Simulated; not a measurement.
# H₇MgNOSi₂: a spread of methods and bases

Aim: run H₇MgNOSi₂ under a spread of inputs, and see what each costs and gives.

Program: an electronic-structure code, Gaussian basis. Level of theory: the settings change from run to run. These are calculated values, not measurements.

**1. The geometry**

An earlier PBE0-D4 in a triple-zeta def2 set relaxation fixed the geometry.

SMILES `[OH][Mg][N]([SiH3])[SiH3]`, 12 atoms, charge 0, spin multiplicity 1.

Atoms are counted from 1 here; the program's logs count them from 0.

Bond lengths: O1–Mg2 1.755 Å, O1–H6 0.947 Å, Mg2–N3 1.917 Å, N3–Si4 1.710 Å, N3–Si5 1.710 Å, Si4–H7 1.492 Å, Si4–H8 1.491 Å, Si4–H9 1.499 Å, Si5–H10 1.499 Å, Si5–H11 1.492 Å, Si5–H12 1.491 Å. Angles: Mg2–O1–H6 165.3°, O1–Mg2–N3 178.2°, Mg2–N3–Si4 117.1°, Mg2–N3–Si5 117.3°, Si4–N3–Si5 125.6°, N3–Si4–H7 113.6°, N3–Si4–H8 113.6°, N3–Si4–H9 107.2°, H7–Si4–H8 107.2°, H7–Si4–H9 107.4°, H8–Si4–H9 107.4°, N3–Si5–H10 107.3°, N3–Si5–H11 113.5°, N3–Si5–H12 113.6°, H10–Si5–H11 107.4°, H10–Si5–H12 107.5°, H11–Si5–H12 107.2°.

**2. wB97/6-31++G****

Set apart from the defaults: the search for lower states set to full.

File in.yaml:

```yaml
crystal:
  periodic: [false, false, false]
  atoms:
    - {symbol: O, position_ang: [-0.492369, 3.323154, 0.764394]}
    - {symbol: Mg, position_ang: [-0.253578, 1.632810, 0.359350]}
    - {symbol: N, position_ang: [0.047555, -0.218877, -0.036794]}
    - {symbol: Si, position_ang: [-1.009819, -1.351797, 0.685891]}
    - {symbol: Si, position_ang: [1.347667, -0.595591, -1.081681]}
    - {symbol: H, position_ang: [-0.771965, 4.227178, 0.793879]}
    - {symbol: H, position_ang: [-1.789862, -2.153432, -0.300791]}
    - {symbol: H, position_ang: [-0.322846, -2.315227, 1.593774]}
    - {symbol: H, position_ang: [-1.992113, -0.577211, 1.512661]}
    - {symbol: H, position_ang: [1.992226, 0.699807, -1.474604]}
    - {symbol: H, position_ang: [0.924283, -1.282949, -2.335865]}
    - {symbol: H, position_ang: [2.397620, -1.443065, -0.446214]}
basis:
  gaussian: {orbitals: "6-31++G**"}
hamiltonian: {xc: {name: wB97}}
scf: {lower_state_search: full}
output: {forces: true}
```

The run is started by

```sh
dft run in.yaml --threads 2 --pin off --events-out ev --progress --plain --max-ram 32768MiB --backend cpu
```

The program printed, shortened:

```text
Functional definition: wB97
  name "wB97"
  cite "Chai & Head-Gordon, J. Chem. Phys. 128, 084106 (2008) doi:10.1063/1.2834918"
  cite "Becke, J. Chem. Phys. 107, 8554 (1997) doi:10.1063/1.475007"
[...]
  # The coefficients of nought are those of the uniform gas.
[...]
      + integral(e_c_pw_opposite_spin*poly(b97_u_opposite, 1, cos1, cos2, cos3, cos4))
1484 factors; their error is unknown
584 factors; integrals over basis functions are off by at most 3.1e-5 eV
[...]
mean field -24851.18290828 eV, -913.2641271425 hartree, gradient 2.5e-5 eV, S^2 0.000000; 0 other end points of the search recorded, 0 dependent functions left out
[...]
reference -24851.18287604 eV, -913.2641259578 hartree; 31, 31 occupied and 118, 118 virtual orbitals, 1484 factors
Total energy: -24851.18287604 eV, -913.2641259578 hartree
Atom 0 at    -0.492369     3.323154     0.764394 Å, force    -0.061579     0.428532     0.101128 eV/Å
Atom 1 at    -0.253578     1.632810     0.359350 Å, force     0.064510    -0.348279    -0.064937 eV/Å
Atom 2 at     0.047555    -0.218877    -0.036794 Å, force    -0.026019     0.141101     0.025719 eV/Å
Atom 3 at    -1.009819    -1.351797     0.685891 Å, force    -0.225254    -0.306357     0.150033 eV/Å
Atom 4 at     1.347667    -0.595591    -1.081681 Å, force     0.298361    -0.138071    -0.243093 eV/Å
Atom 5 at    -0.771965     4.227178     0.793879 Å, force    -0.048288     0.227900     0.035010 eV/Å
Atom 6 at    -1.789862    -2.153432    -0.300791 Å, force    -0.004998    -0.010427    -0.008384 eV/Å
Atom 7 at    -0.322846    -2.315227     1.593774 Å, force     0.005495    -0.011354     0.004627 eV/Å
Atom 8 at    -1.992113    -0.577211     1.512661 Å, force    -0.017035     0.014389     0.013356 eV/Å
Atom 9 at     1.992226     0.699807    -1.474604 Å, force     0.009841     0.022978    -0.006522 eV/Å
Atom 10 at     0.924283    -1.282949    -2.335865 Å, force    -0.002584    -0.009741    -0.010258 eV/Å
Atom 11 at     2.397620    -1.443065    -0.446214 Å, force     0.007549    -0.010670     0.003322 eV/Å
Dipole moment:    -0.101131     0.229110    -0.029374 e Å
```

It took 8.5 s on 2 threads of AMD EPYC 7R13, shared host.

Largest force 0.445 eV/Å, dipole 1.21 D.

**3. CAM-B3LYP/def2-TZVPP**

Set apart from the defaults: multiplicity 3, atoms shaken by 0.03 Å, D3(BJ) with three-body dispersion, relativity set to scalar, high accuracy.

File in.yaml:

```yaml
crystal:
  periodic: [false, false, false]
  atoms:
    - {symbol: O, position_ang: [-0.413371, 3.323912, 0.723012]}
    - {symbol: Mg, position_ang: [-0.192455, 1.623496, 0.337578]}
    - {symbol: N, position_ang: [0.077714, -0.217208, -0.058974]}
    - {symbol: Si, position_ang: [-1.022371, -1.360757, 0.670825]}
    - {symbol: Si, position_ang: [1.334820, -0.578003, -1.099128]}
    - {symbol: H, position_ang: [-0.752779, 4.209922, 0.863273]}
    - {symbol: H, position_ang: [-1.764858, -2.144513, -0.322981]}
    - {symbol: H, position_ang: [-0.366740, -2.307381, 1.674365]}
    - {symbol: H, position_ang: [-1.983522, -0.536345, 1.546831]}
    - {symbol: H, position_ang: [1.978369, 0.729918, -1.490351]}
    - {symbol: H, position_ang: [0.893123, -1.296502, -2.358205]}
    - {symbol: H, position_ang: [2.413750, -1.445350, -0.458442]}
basis:
  gaussian: {orbitals: def2-TZVPP}
magnetization: {spin_polarized: true, initial_magnetization: 2}
hamiltonian: {xc: {name: CAM-B3LYP}, dispersion: d3bjatm, pseudopotentials: {relativity: scalar}}
accuracy: high
```

The run is started by

```sh
dft run in.yaml --threads 2 --pin off --events-out ev --progress --plain --max-ram 32768MiB --backend cuda --devices 0, --max-vram 18GiB
```

The program printed, shortened:

```text
Functional definition: CAM-B3LYP
  name "CAM-B3LYP"
  cite "Yanai, Tew & Handy, Chem. Phys. Lett. 393, 51 (2004) doi:10.1016/j.cplett.2004.06.011"
  cite "Iikura, Tsuneda, Yanai & Hirao, J. Chem. Phys. 115, 3540 (2001) doi:10.1063/1.1383587"
  cite "Becke, Phys. Rev. A 38, 3098 (1988) doi:10.1103/PhysRevA.38.3098"
  cite "Lee, Yang & Parr, Phys. Rev. B 37, 785 (1988) doi:10.1103/PhysRevB.37.785"
  cite "Vosko, Wilk & Nusair, Can. J. Phys. 58, 1200 (1980) doi:10.1139/p80-159"
[...]
  # Exact exchange under (alpha + beta erf(omega r))/r, Becke's under what is left of 1/r.
[...]
4879 factors; integrals over basis functions are off by at most 3.0e-8 eV
763 factors; integrals over basis functions are off by at most 1.9e-9 eV
[...]
mean field -24889.42335077 eV, -914.6694374839 hartree, gradient 7.8e-8 eV, S^2 2.006852; 6 other end points of the search recorded, 0 dependent functions left out
reference -24889.42337675 eV, -914.6694384385 hartree; 32, 30 occupied and 244, 246 virtual orbitals, 4879 factors
Total energy: -24889.69093861 eV, -914.6792711556 hartree
Relativity: scalar
```

Wall time 22 s (1 × H100 (card shared with other runs) with 2 threads of AMD EPYC 7R13, shared host); peak host memory 1.4 GiB.

⟨S²⟩ 2.007.

**4. wB97/aug-cc-pVTZ**

This run has charge +1, multiplicity 2, high accuracy.

File in.yaml:

```yaml
crystal:
  periodic: [false, false, false]
  atoms:
    - {symbol: O, position_ang: [-0.492369, 3.323154, 0.764394]}
    - {symbol: Mg, position_ang: [-0.253578, 1.632810, 0.359350]}
    - {symbol: N, position_ang: [0.047555, -0.218877, -0.036794]}
    - {symbol: Si, position_ang: [-1.009819, -1.351797, 0.685891]}
    - {symbol: Si, position_ang: [1.347667, -0.595591, -1.081681]}
    - {symbol: H, position_ang: [-0.771965, 4.227178, 0.793879]}
    - {symbol: H, position_ang: [-1.789862, -2.153432, -0.300791]}
    - {symbol: H, position_ang: [-0.322846, -2.315227, 1.593774]}
    - {symbol: H, position_ang: [-1.992113, -0.577211, 1.512661]}
    - {symbol: H, position_ang: [1.992226, 0.699807, -1.474604]}
    - {symbol: H, position_ang: [0.924283, -1.282949, -2.335865]}
    - {symbol: H, position_ang: [2.397620, -1.443065, -0.446214]}
basis:
  gaussian: {orbitals: aug-cc-pVTZ}
total_charge: 1
magnetization: {spin_polarized: true, initial_magnetization: 1}
hamiltonian: {xc: {name: wB97}}
accuracy: high
output: {forces: true}
```

The command is unchanged.

The program printed, shortened:

```text
Functional definition: wB97
  name "wB97"
  cite "Chai & Head-Gordon, J. Chem. Phys. 128, 084106 (2008) doi:10.1063/1.2834918"
  cite "Becke, J. Chem. Phys. 107, 8554 (1997) doi:10.1063/1.475007"
[...]
  # The coefficients of nought are those of the uniform gas.
[...]
      + integral(e_c_pw_opposite_spin*poly(b97_u_opposite, 1, cos1, cos2, cos3, cos4))
6094 factors; integrals over basis functions are off by at most 3.7e-9 eV
1523 factors; integrals over basis functions are off by at most 2.2e-9 eV
[...]
mean field -24845.30534843 eV, -913.0481308019 hartree, gradient 8.3e-8 eV, S^2 0.758947; 2 other end points of the search recorded, 0 dependent functions left out
[...]
reference -24845.30534543 eV, -913.0481306917 hartree; 31, 30 occupied and 372, 373 virtual orbitals, 6094 factors
Total energy: -24845.30534543 eV, -913.0481306917 hartree
[...]
Atom 2 at     0.047555    -0.218877    -0.036794 Å, force     0.083433    -0.436175    -0.082893 eV/Å
Atom 3 at    -1.009819    -1.351797     0.685891 Å, force    -2.375168    -1.851903     1.672523 eV/Å
Atom 4 at     1.347667    -0.595591    -1.081681 Å, force     2.696370    -0.223209    -2.129961 eV/Å
Atom 5 at    -0.771965     4.227178     0.793879 Å, force    -0.032588     0.173753     0.031869 eV/Å
Atom 6 at    -1.789862    -2.153432    -0.300791 Å, force     0.349363     0.274710    -0.262645 eV/Å
Atom 7 at    -0.322846    -2.315227     1.593774 Å, force     0.367874     0.273556    -0.242041 eV/Å
Atom 8 at    -1.992113    -0.577211     1.512661 Å, force     0.289830     0.106738    -0.214916 eV/Å
Atom 9 at     1.992226     0.699807    -1.474604 Å, force    -0.292851    -0.079847     0.222216 eV/Å
Atom 10 at     0.924283    -1.282949    -2.335865 Å, force    -0.412790     0.029997     0.308772 eV/Å
Atom 11 at     2.397620    -1.443065    -0.446214 Å, force    -0.397427     0.027933     0.331738 eV/Å
Dipole moment:     0.038830    -0.580056    -0.191647 e Å
```

It took 34 s on 1 × H100 (card shared with other runs) with 2 threads of AMD EPYC 7R13, shared host; peak host memory 2.3 GiB.

Largest force 3.445 eV/Å, ⟨S²⟩ 0.759.

**5. rPW86-PBE/def2-TZVPD**

This run has D4 dispersion.

Changes to in.yaml since step 4:

```diff
@@ -16,7 +16,3 @@
 basis:
-  gaussian: {orbitals: aug-cc-pVTZ}
-total_charge: 1
-magnetization: {spin_polarized: true, initial_magnetization: 1}
-hamiltonian: {xc: {name: wB97}}
-accuracy: high
-output: {forces: true}
+  gaussian: {orbitals: def2-TZVPD}
+hamiltonian: {xc: {name: rPW86-PBE}, dispersion: d4}
```

The run is started by

```sh
dft run in.yaml --threads 2 --pin off --events-out ev --progress --plain --max-ram 32768MiB --backend cpu
```

The program printed:

```text
Functional definition: rPW86-PBE
  name "rPW86-PBE"
  cite "Murray, Lee & Langreth, J. Chem. Theory Comput. 5, 2754 (2009) doi:10.1021/ct900365q"
  cite "Perdew, Burke & Ernzerhof, Phys. Rev. Lett. 77, 3865 (1996) doi:10.1103/PhysRevLett.77.3865"
  parent pbe
  exchange = rpw86_x
  correlation = pbe_c
1578 factors; their error is unknown
mean field evaluation 1: about -24862.2744 eV, gradient 1.1e2 eV
mean field evaluation 2: about -24673.9423 eV, gradient 2.4e2 eV
mean field evaluation 4: about -24882.9134 eV, gradient 4.0e1 eV
mean field evaluation 8: about -24885.7892 eV, gradient 9.4e-2 eV
mean field evaluation 16: about -24885.7640 eV, gradient 7.1e-5 eV
mean field -24885.76403571 eV, -914.5349601357 hartree, gradient 7.1e-5 eV, S^2 0.000000; 0 other end points of the search recorded, 0 dependent functions left out
reference -24885.76421177 eV, -914.5349666056 hartree; 31, 31 occupied and 230, 230 virtual orbitals, 1578 factors
Total energy: -24886.08744224 eV, -914.5468451066 hartree
```

It took 12 s on 2 threads of AMD EPYC 7R13, shared host.

**6. CAM-B3LYP/6-31G**

Options: finite nuclei, the search for lower states set to full.

Changes to in.yaml since step 5:

```diff
@@ -16,3 +16,4 @@
 basis:
-  gaussian: {orbitals: def2-TZVPD}
-hamiltonian: {xc: {name: rPW86-PBE}, dispersion: d4}
+  gaussian: {orbitals: 6-31G, nuclear_model: gaussian}
+hamiltonian: {xc: {name: CAM-B3LYP}}
+scf: {lower_state_search: full}
```

The command is unchanged.

The program printed, shortened:

```text
Functional definition: CAM-B3LYP
  name "CAM-B3LYP"
  cite "Yanai, Tew & Handy, Chem. Phys. Lett. 393, 51 (2004) doi:10.1016/j.cplett.2004.06.011"
  cite "Iikura, Tsuneda, Yanai & Hirao, J. Chem. Phys. 115, 3540 (2001) doi:10.1063/1.1383587"
  cite "Becke, Phys. Rev. A 38, 3098 (1988) doi:10.1103/PhysRevA.38.3098"
  cite "Lee, Yang & Parr, Phys. Rev. B 37, 785 (1988) doi:10.1103/PhysRevB.37.785"
  cite "Vosko, Wilk & Nusair, Can. J. Phys. 58, 1200 (1980) doi:10.1139/p80-159"
[...]
  # Exact exchange under (alpha + beta erf(omega r))/r, Becke's under what is left of 1/r.
[...]
845 factors; integrals over basis functions are off by at most 3.0e-4 eV
414 factors; integrals over basis functions are off by at most 3.3e-5 eV
[...]
mean field -24847.21860382 eV, -913.1184416409 hartree, gradient 2.0e-5 eV, S^2 0.000000; 0 other end points of the search recorded, 0 dependent functions left out
reference -24847.21876012 eV, -913.1184473847 hartree; 31, 31 occupied and 40, 40 virtual orbitals, 845 factors
Total energy: -24847.21876012 eV, -913.1184473847 hartree
```

It took 1.9 s on 2 threads of AMD EPYC 7R13, shared host.

(Part 1 of 2 ends here.)
